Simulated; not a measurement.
# Be3AgS4: from a guess to a relaxed structure, part 4 of 4

The task: take a trial cell of Be3AgS4 to zero force and stress.

DFT PBE, scalar-relativistic, plane waves, PAW. The steps go on from the part before.

**7. Changing settings: dr2_threshold 1.0e-05**

The input, input.yaml:

```yaml
crystal:
  lattice:
    - [-3.0894078657, 3.0894078657, 3.0894078657]
    - [3.0894078657, -3.0894078657, 3.0894078657]
    - [3.0894078657, 3.0894078657, -3.0894078657]
  atoms:
    - { symbol: Be, position: [0.5, 0.5, 0.0] }
    - { symbol: Be, position: [0.0, 0.5, 0.5] }
    - { symbol: Be, position: [0.5, 0.0, 0.5] }
    - { symbol: Ag, position: [0.0, 0.0, 0.0] }
    - { symbol: S, position: [0.4456476204, 0.0, 0.0] }
    - { symbol: S, position: [0.0, 0.0, 0.4456476204] }
    - { symbol: S, position: [0.5543523796, 0.5543523796, 0.5543523796] }
    - { symbol: S, position: [0.0, 0.4456476204, 0.0] }
basis:
  ecutwfc: 420
kpoints:
  mp_grid: { grid: [8, 8, 8] }
hamiltonian:
  xc: pbe
scf:
  occupations: { method: gaussian, width: 0.1 }
  convergence: { dr2_threshold: 1.0e-05 }
output:
  forces: true
  eigenvalues: true
  stress: true
```

Launch:

```bash
$ dft run input.yaml --threads 1 --pin off --max-ram 2048MiB --backend cpu --events-out ev --progress --plain --runs-dir out
```

Output, cut to the lines that bear on the results:

```text
Warning: scf.convergence.dr2_threshold = 1e-5 eV is looser than this run's default, which is 1e-7 eV or tighter. The error in the forces grows as the threshold's square root, so leave the key out unless less accurate forces are enough
Warning: output.stress: scf.convergence.dr2_threshold = 1e-5 eV is looser than the 8e-10 eV advised for a printed stress (1e-10 eV for each atom of the cell: 8). What an SCF threshold leaves in a stress goes as its square root, and in the free energy as the threshold itself, and one [...]
Warning: RAYON_NUM_THREADS=1 ignored (pool sized by the plan → 1); use --threads N
[...]
Pseudopotentials: kind: paw
[...]
Fermi energy:    8.829781 eV
[...]
--- Forces (eV/Å), atoms counted from 1 ---
  atom   1  Be    -0.00000000    -0.00000000    -0.00000000
  atom   2  Be     0.00000000    -0.00000000     0.00000000
  atom   3  Be    -0.00000000    -0.00000000    -0.00000000
  atom   4  Ag    -0.00000000     0.00000000     0.00000000
  atom   5  S      0.00008972    -0.00008972    -0.00008972
  atom   6  S     -0.00008972    -0.00008972     0.00008972
  atom   7  S      0.00008972     0.00008972     0.00008972
  atom   8  S     -0.00008972     0.00008972    -0.00008972
[...]
--- Stress (GPa, compression-positive) ---
       -0.002407       0.000000       0.000000
       -0.000000      -0.002407       0.000000
        0.000000       0.000000      -0.002407
  P = ⅓ Tr σ = -0.0024 GPa (-0.024 kbar)
--- Band table (eV; the first three rows and the last of 29) ---
[...]
```

It took 7.4 s on 1 thread of Intel Xeon 6975P-C (Granite Rapids), shared host; peak memory 0.39 GiB.

| run | ending | energy change | pressure (GPa) | gap (eV) | force (eV/Å) | cycles | time |
| --- | --- | --- | --- | --- | --- | --- | --- |
| step 6 | converged | 0 | 0.0 | 0.00 | 0.00 | - | 24 s |
| variant | converged | 0.0 meV/atom | 0.0 | 0.00 | 0.00 | 6 | 7.4 s |

Same state: the changed convergence setting leaves the energy within 0.5 meV/atom.

**8. Results**

This closing draws on all 4 parts. Changes of volume or cell count from the first structure of part 1.

```
                              quantity                                                                      value
symmetry at the end (tolerance 0.05 Å)                                                space group I-43m (No. 217)
                     conventional cell  a = 6.179 Å, b = 6.179 Å, c = 6.179 Å, α = 90.00°, β = 90.00°, γ = 90.00°
                                volume                                                              14.74 Å³/atom
              energy over the elements                                                              +0.46 eV/atom
                       gap on the mesh                                                               none (metal)
```

What this shows: The space group I-43m (No. 217) is kept, and the volume per atom shrinks by 23.2 % from the first guess. With a positive formation energy it can't be a ground state. No finished test with a distortion of lower symmetry is shown, so the end may be a saddle point. A spin-polarised run here lost its starting moments, which speaks against magnetism, though one start doesn't rule it out. Where forces pass 15 eV/Å atoms stand far too close, the PAW spheres overlap strongly and those numbers are rough. Other magnetic orders were not searched.
